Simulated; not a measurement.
# IrRu (P-6m2): notebook

Runs on IrRu. Level: PBEsol. Tasks: single point, equation of state.

Program: an electronic-structure code. These are calculated values, not measurements. Logs are shortened: lines on timing, memory, paths and dates and some standing lists are left out, and cuts for length are marked.

## Step 1: The crystal as given

It takes space group P-6m2 (No. 187, hexagonal). The conventional cell has a = 2.725 Å, b = 2.725 Å, c = 4.331 Å, α = 90.00°, β = 90.00°, γ = 120.00°. Around Ir (site symmetry -6m2) lie 6 Ru at 2.68 Å and 6 Ir at 2.72 Å. Ru (site symmetry -6m2) is surrounded by 6 Ir at 2.68 Å and 6 Ru at 2.72 Å.

The cell comes from a database or a generator and needn't be the stable form of this composition.

## Step 2: Single point, PBEsol, 13.09 Å³/atom (volume scaled by 0.94)

Contents of input.yaml:

```yaml
crystal:
  lattice:
    - [2.6692850454, 0.0, 0.0]
    - [-1.3346425227, 2.3116686592, 0.0]
    - [0.0, 0.0, 4.2422912537]
  atoms:
    - { symbol: Ir, position: [0.0, 0.0, 0.5] }
    - { symbol: Ru, position: [0.6666666667, 0.3333333333, 0.0] }
kpoints:
  mp_grid: { grid: [11, 11, 6] }
scf:
  occupations: { method: fermi_dirac, width: 0.05 }
hamiltonian:
  xc: pbesol
  pseudopotentials: { kind: all_electron, lapw: { basis_error: 0.001 } }
output:
  forces: true
  stress: true
  eigenvalues: true
```

Potentials or basis: all-electron LAPW, scalar-relativistic.

Launch:

```console
> dft run input.yaml --threads 1 --pin off --max-ram 3072MiB --backend cpu --events-out ev --progress --plain --runs-dir out
```

Log:

```text
Warning: RAYON_NUM_THREADS=1 ignored (pool sized by the plan → 1); use --threads N
LAPW: plane waves up to 8.828 Å⁻¹, error target 1.0e-3 eV per atom; small_component_spin mean_spin; Ru in spheres of 1.291 Å, 32 of its electrons in bands, Dirac shells []; Ir in spheres of 1.331 Å, 41 of its electrons in bands, Dirac shells [] (how accurate: hamiltonian.pseudopotentials.lapw.basis_error, Limitations)
Engine: dft, x86_64-unknown-linux-gnu
Pseudopotentials: kind: all_electron
Pseudopotential: Ir, LAPW, valence charge 41, lapw/all_electron/scalar/gaussian/Ir, Koelling and Harmon's equation, gaussian nucleus
Pseudopotential: Ru, LAPW, valence charge 32, lapw/all_electron/scalar/gaussian/Ru, Koelling and Harmon's equation, gaussian nucleus
Functional definition: PBEsol
  exchange = pbesol_x
  correlation = pbesol_c
Crystal: 2 atoms, lattice volume = 26.177 Å³
Basis set: ecut = 296.9159188121846 eV, 311 PW (Γ), exchange–correlation at level 2
Bands: 44, of which v1, the nominal top of the filled ones, is band 37 counted from 1 (36 counted from 0)
Symmetry: 12 space group operations
Space group: P-6m2 (ITA 187), of the structure as read, at distance tolerance 3.0e-5 Å
k-points: 64 of 726 (time reversal used)
Non-local potential: Ir, projectors of the file, none
Non-local potential: Ru, projectors of the file, none
Initial density: superposition of atomic densities (chi_scale 0.1, normalization cell)
Initial wavefunctions: plane waves of lowest kinetic energy (no species holds an atomic orbital)
Functional: x = pbesol(κ = 0.804, μ = 0.12345679012345678), c = pbesol(β = 0.046)
iter 1 solved again at ethr=2.88e-3 eV; its pass at ethr=1.00e-1 eV (dr2=2.11e0 eV) is discarded
SCF iter   1: F=—  HF=-608123.842516 eV  |F-HF|=—  |Δ(HF+E_count)|=         —  Δρ=6.85e-2  dr2=2.11e0  ethr=2.88e-3  ⟨swp⟩=2.0  Hψ=17113  notcnv=0
preconditioner: auto → Kerker (q_TF=auto, 3.237 Å⁻¹)  [metal: Δε(μ)=0.019 eV  Ē_g=12.598 eV  σ=0.050 eV  W_gap=0.10  n_scr=22 (ndim 8)  ℏωp=29.9 eV  f_vac=0.000  D(μ)=1.27/eV (n_scr^D=10)]
SCF iter   2: F=—  HF=-608123.700131 eV  |F-HF|=—  |Δ(HF+E_count)|=   1.42e-1  Δρ=7.41e-2  dr2=4.00e0  ethr=2.88e-3  ⟨swp⟩=2.8  Hψ=7871  notcnv=0
iter 3 solved again at ethr=5.93e-5 eV; its pass at ethr=2.88e-3 eV (dr2=4.33e-2 eV) is discarded
SCF iter   3: F=—  HF=-608122.790646 eV  |F-HF|=—  |Δ(HF+E_count)|=   9.09e-1  Δρ=1.52e-2  dr2=4.33e-2  ethr=5.93e-5  ⟨swp⟩=2.0  Hψ=13666  notcnv=0
SCF iter   4: F=—  HF=-608122.770800 eV  |F-HF|=—  |Δ(HF+E_count)|=   1.98e-2  Δρ=8.23e-3  dr2=1.31e-2  ethr=5.93e-5  ⟨swp⟩=2.0  Hψ=8204  notcnv=0
SCF iter   5: F=—  HF=-608122.768833 eV  |F-HF|=—  |Δ(HF+E_count)|=   1.97e-3  Δρ=4.11e-3  dr2=5.58e-3  ethr=1.80e-5  ⟨swp⟩=2.0  Hψ=8204  notcnv=0
SCF iter   6: F=—  HF=-608122.768753 eV  |F-HF|=—  |Δ(HF+E_count)|=   8.08e-5  Δρ=1.42e-3  dr2=7.64e-4  ethr=7.65e-6  ⟨swp⟩=2.0  Hψ=8199  notcnv=0
SCF iter   7: F=—  HF=-608122.768798 eV  |F-HF|=—  |Δ(HF+E_count)|=   4.50e-5  Δρ=9.14e-4  dr2=6.07e-4  ethr=1.05e-6  ⟨swp⟩=2.0  Hψ=8203  notcnv=0
SCF iter   8: F=—  HF=-608122.768723 eV  |F-HF|=—  |Δ(HF+E_count)|=   7.44e-5  Δρ=4.06e-4  dr2=1.37e-4  ethr=8.32e-7  ⟨swp⟩=2.0  Hψ=8202  notcnv=0
SCF iter   9: F=—  HF=-608122.768704 eV  |F-HF|=—  |Δ(HF+E_count)|=   1.97e-5  Δρ=1.04e-4  dr2=6.08e-6  ethr=1.87e-7  ⟨swp⟩=2.0  Hψ=8203  notcnv=0
SCF iter  10: F=—  HF=-608122.768702 eV  |F-HF|=—  |Δ(HF+E_count)|=   1.49e-6  Δρ=4.96e-5  dr2=1.04e-6  ethr=8.32e-9  ⟨swp⟩=2.0  Hψ=8204  notcnv=0
SCF iter  11: F=-608122.768702 eV  HF=-608122.768702 eV  |F-HF|=7.68e-8  |Δ(HF+E_count)|=   2.24e-7  Δρ=8.11e-6  dr2=4.17e-8  ethr=1.42e-9  ⟨swp⟩=2.0  Hψ=8203  notcnv=0
SCF 1 converged in 11 iterations: F = -608122.768702 eV  dr2 = 4.17e-8
SCF converged after 11 iterations
Free energy (F): -608122.768702 eV
Harris-Foulkes:  -608122.768702 eV  (|F-HF|=7.68e-8)
Internal energy: -608122.758466 eV  (E = F + TS)
E sigma→0 (E₀):  -608122.763584 eV
Entropy (-TS):   -0.010235 eV (-5.118 meV/atom)
Fermi energy:    31.051017 eV
--- Per-component energies (eV) ---
  E_band       = -7722.261826
  E_kinetic    = 676768.277437
  E_xc         = -12918.412202
  E_electrostatic = -1271972.623701  (all electrons and nuclei)
  E_smearing   = -0.010235  (= −TS)
  E_closure    = 0.000000  (closes the sum)
  E_atoms      = -608102.383398  (free atoms, spherical and without spin; not in F)
  Σ components = -608122.768702   (vs F -608122.768702, Δ=0.00e0)
  Basis errors (estimates in eV, not in F): energy 2.4e-4 per atom: plane waves 2.0e-4 (1.0e-4 summed), levels above the bands 1.0e-125, relativity 4.2e-8, radial functions 3.4e-5, core shells 7.4e-7; eigenvalues (radial functions only) 2.6e-6; not estimated: angular momenta, meshes, grids; target (lapw.basis_error) 1.0e-3; muffin-tin radii Ru 1.291 Å, Ir 1.331 Å
--- Forces (eV/Å), atoms counted from 1 ---
  atom   1  Ir    -0.00000000    -0.00000000     0.00000000
  atom   2  Ru     0.00000000     0.00000000     0.00000000
  max |Σ_I F_I| component: 3.70e-17 eV/Å
--- Stress (GPa, compression-positive) ---
       18.546682       0.000000      -0.000000
        0.000000      18.546682      -0.000000
       -0.000000      -0.000000      17.922412
  P = ⅓ Tr σ = 18.3386 GPa (183.386 kbar)
--- Band table (eV; the first three rows and the last of 64) ---
  k-point 0: bands = ["-412.7168", "-412.6941", "-412.6941", "-254.5607", "-254.5387", "-254.5387", "-254.5250", "-254.5250", "-239.0611", "-239.0552", "-239.0552", "-239.0391", "-239.0391", "-62.1120", "-42.2945", "-26.4426", "-26.4302", "-26.4302", "-26.4153", "-26.4153", "-26.4142", "-26.4019", "-19.0661", "-18.6053", "-18.6053", "-12.3575", "-11.8217", "-11.8217", "20.3467", "23.3434", "27.0715", "27.0715", "27.5637", "28.4078", "28.4078", "28.7343", "28.7343", "31.1123", "31.7330", "31.7330", "40.4071", "44.9255", "47.3813", "48.4062"]
  k-point 1: bands = ["-412.7168", "-412.6941", "-412.6941", "-254.5607", "-254.5387", "-254.5387", "-254.5250", "-254.5250", "-239.0611", "-239.0552", "-239.0552", "-239.0391", "-239.0391", "-62.1120", "-42.2948", "-26.4426", "-26.4302", "-26.4302", "-26.4153", "-26.4153", "-26.4143", "-26.4019", "-19.0552", "-18.6051", "-18.6051", "-12.3769", "-11.8221", "-11.8221", "20.6291", "23.4799", "26.9474", "26.9474", "27.3908", "28.1139", "28.1139", "29.2340", "29.2340", "30.0800", "31.7450", "31.7450", "41.8160", "44.3869", "47.4508", "48.6828"]
  k-point 2: bands = ["-412.7168", "-412.6941", "-412.6941", "-254.5607", "-254.5387", "-254.5387", "-254.5250", "-254.5250", "-239.0611", "-239.0552", "-239.0552", "-239.0391", "-239.0391", "-62.1119", "-42.2956", "-26.4426", "-26.4302", "-26.4302", "-26.4153", "-26.4153", "-26.4143", "-26.4019", "-19.0334", "-18.6047", "-18.6047", "-12.4157", "-11.8229", "-11.8229", "21.2988", "23.8406", "26.8014", "26.8014", "26.9877", "27.7261", "27.7261", "28.2475", "30.1093", "30.1093", "31.5807", "31.5807", "44.0857", "44.6806", "46.1743", "50.1287"]
  k-point 63: bands = ["-412.7168", "-412.6941", "-412.6941", "-254.5607", "-254.5387", "-254.5387", "-254.5250", "-254.5250", "-239.0611", "-239.0552", "-239.0552", "-239.0391", "-239.0391", "-62.0497", "-42.1534", "-26.4396", "-26.4341", "-26.4332", "-26.4140", "-26.4132", "-26.4131", "-26.4066", "-19.1857", "-19.0427", "-18.9273", "-12.4876", "-12.3266", "-12.2591", "24.6192", "24.6645", "25.5864", "25.7972", "26.7699", "27.5956", "28.9202", "29.2880", "31.6683", "31.9336", "38.2874", "38.4437", "39.6221", "42.1671", "42.3596", "43.3215"]
```

It took 57 s on 1 thread of AMD EPYC 7R43 (Zen 3), shared host; peak memory 0.44 GiB.

What came out:

```
Free energy            : -608122.7687 eV
Pressure               : 18.3 GPa
Band gap on the k mesh : none (metal or under the smearing width)
```

## Step 3: Single point, PBEsol, 13.37 Å³/atom (volume scaled by 0.96)

Changes to input.yaml since step 2:

```diff
@@ -2,5 +2,5 @@
   lattice:
-    - [2.6692850454, 0.0, 0.0]
-    - [-1.3346425227, 2.3116686592, 0.0]
-    - [0.0, 0.0, 4.2422912537]
+    - [2.6880834467, 0.0, 0.0]
+    - [-1.3440417234, 2.3279485524, 0.0]
+    - [0.0, 0.0, 4.2721675286]
   atoms:
```

Potentials or basis: all-electron LAPW, scalar-relativistic.

Launch:

```console
> dft run input.yaml --threads 1 --pin off --max-ram 3072MiB --backend cpu --events-out ev --progress --plain --runs-dir out
```

Run time: 57 s. Hardware: 1 thread of AMD EPYC 7R43 (Zen 3), shared host; peak memory 0.45 GiB.

It converged, with:

| Item | Value |
| --- | --- |
| Free energy | -608122.8162 eV |
| Pressure | 9.2 GPa |
| Band gap on the k mesh | none (metal or under the smearing width) |

## Step 4: Single point, PBEsol, 13.65 Å³/atom (volume scaled by 0.98)

Changes to input.yaml since step 3:

```diff
@@ -2,5 +2,5 @@
   lattice:
-    - [2.6880834467, 0.0, 0.0]
-    - [-1.3440417234, 2.3279485524, 0.0]
-    - [0.0, 0.0, 4.2721675286]
+    - [2.7066225391, 0.0, 0.0]
+    - [-1.3533112696, 2.3440038773, 0.0]
+    - [0.0, 0.0, 4.301631684]
   atoms:
```

Launch:

```console
> dft run input.yaml --threads 1 --pin off --max-ram 3072MiB --backend cpu --events-out ev --progress --plain --runs-dir out
```

Run time: 43 s. Hardware: 1 thread of AMD EPYC 7R43 (Zen 3), shared host; peak memory 0.45 GiB.

It converged, with:

* Free energy: -608122.8338 eV
* Pressure: 1.1 GPa
* Band gap on the k mesh: none (metal or under the smearing width)

## Step 5: Single point, PBEsol, 13.92 Å³/atom

Changes to input.yaml since step 4:

```diff
@@ -2,5 +2,5 @@
   lattice:
-    - [2.7066225391, 0.0, 0.0]
-    - [-1.3533112696, 2.3440038773, 0.0]
-    - [0.0, 0.0, 4.301631684]
+    - [2.724911084, 0.0, 0.0]
+    - [-1.362455542, 2.3598422218, 0.0]
+    - [0.0, 0.0, 4.3306976446]
   atoms:
```

Launch:

```console
> dft run input.yaml --threads 1 --pin off --max-ram 3072MiB --backend cpu --events-out ev --progress --plain --runs-dir out
```

It took 37 s on 1 thread of AMD EPYC 7R43 (Zen 3), shared host; peak memory 0.44 GiB.

Results (log left out):

```yaml
Free_energy: -608122.8248 eV
Pressure: -6.1 GPa
Band_gap_on_the_k_mesh: none (metal or under the smearing width)
```

## Step 6: Single point, PBEsol, 14.20 Å³/atom (volume scaled by 1.02)

Changes to input.yaml since step 5:

```diff
@@ -2,5 +2,5 @@
   lattice:
-    - [2.724911084, 0.0, 0.0]
-    - [-1.362455542, 2.3598422218, 0.0]
-    - [0.0, 0.0, 4.3306976446]
+    - [2.7429573787, 0.0, 0.0]
+    - [-1.3714786893, 2.3754707714, 0.0]
+    - [0.0, 0.0, 4.3593785973]
   atoms:
```

Potentials or basis: all-electron LAPW, scalar-relativistic.

Launch:

```console
> dft run input.yaml --threads 1 --pin off --max-ram 3072MiB --backend cpu --events-out ev --progress --plain --runs-dir out
```

Run time: 37 s. Hardware: 1 thread of AMD EPYC 7R43 (Zen 3), shared host; peak memory 0.44 GiB.

It converged, with:

- Free energy: -608122.7923 eV
- Pressure: -12.5 GPa
- Band gap on the k mesh: none (metal or under the smearing width)

## Step 7: Single point, PBEsol, 14.48 Å³/atom (volume scaled by 1.04)

Changes to input.yaml since step 6:

```diff
@@ -2,5 +2,5 @@
   lattice:
-    - [2.7429573787, 0.0, 0.0]
-    - [-1.3714786893, 2.3754707714, 0.0]
-    - [0.0, 0.0, 4.3593785973]
+    - [2.7607692893, 0.0, 0.0]
+    - [-1.3803846447, 2.3908963385, 0.0]
+    - [0.0, 0.0, 4.3876870437]
   atoms:
```

Launch:

```console
> dft run input.yaml --threads 1 --pin off --max-ram 3072MiB --backend cpu --events-out ev --progress --plain --runs-dir out
```

Run time: 42 s. Hardware: 1 thread of AMD EPYC 7R43 (Zen 3), shared host; peak memory 0.43 GiB.

The run converged. Its results:

* Free energy: -608122.7390 eV
* Pressure: -18.1 GPa
* Band gap on the k mesh: none (metal or under the smearing width)

## Step 8: Single point, PBEsol, 14.76 Å³/atom (volume scaled by 1.06)

Changes to input.yaml since step 7:

```diff
@@ -2,5 +2,5 @@
   lattice:
-    - [2.7607692893, 0.0, 0.0]
-    - [-1.3803846447, 2.3908963385, 0.0]
-    - [0.0, 0.0, 4.3876870437]
+    - [2.7783542812, 0.0, 0.0]
+    - [-1.3891771406, 2.4061253882, 0.0]
+    - [0.0, 0.0, 4.4156348485]
   atoms:
```

Launch:

```console
> dft run input.yaml --threads 1 --pin off --max-ram 3072MiB --backend cpu --events-out ev --progress --plain --runs-dir out
```

It took 44 s on 1 thread of AMD EPYC 7R43 (Zen 3), shared host; peak memory 0.44 GiB.

It converged, with:

| Quantity | Value |
| --- | --- |
| Free energy | -608122.6672 eV |
| Pressure | -23.1 GPa |
| Band gap on the k mesh | none (metal or under the smearing width) |

## Step 9: Equation of state, PBEsol

Potentials or basis: all-electron LAPW, scalar-relativistic.

No new run: the results of the series are fitted here.

Results:

| Property | Result |
| --- | --- |
| Equilibrium volume | 13.69 Å³/atom |
| Bulk modulus at fixed shape and positions | 368 GPa |
| Pressure derivative of the bulk modulus | 5.0 |

Energy against volume, from the lowest point:
```tsv
volume (Å³/atom)	energy (meV/atom)
13.089	32.55
13.367	8.79
13.645	0.00
13.924	4.49
14.202	20.75
14.481	47.42
14.759	83.31
```

Caveat: the cell was scaled at fixed shape and fractional positions, which overstates the stiffness of a crystal with free parameters, most of all of layers and chains.
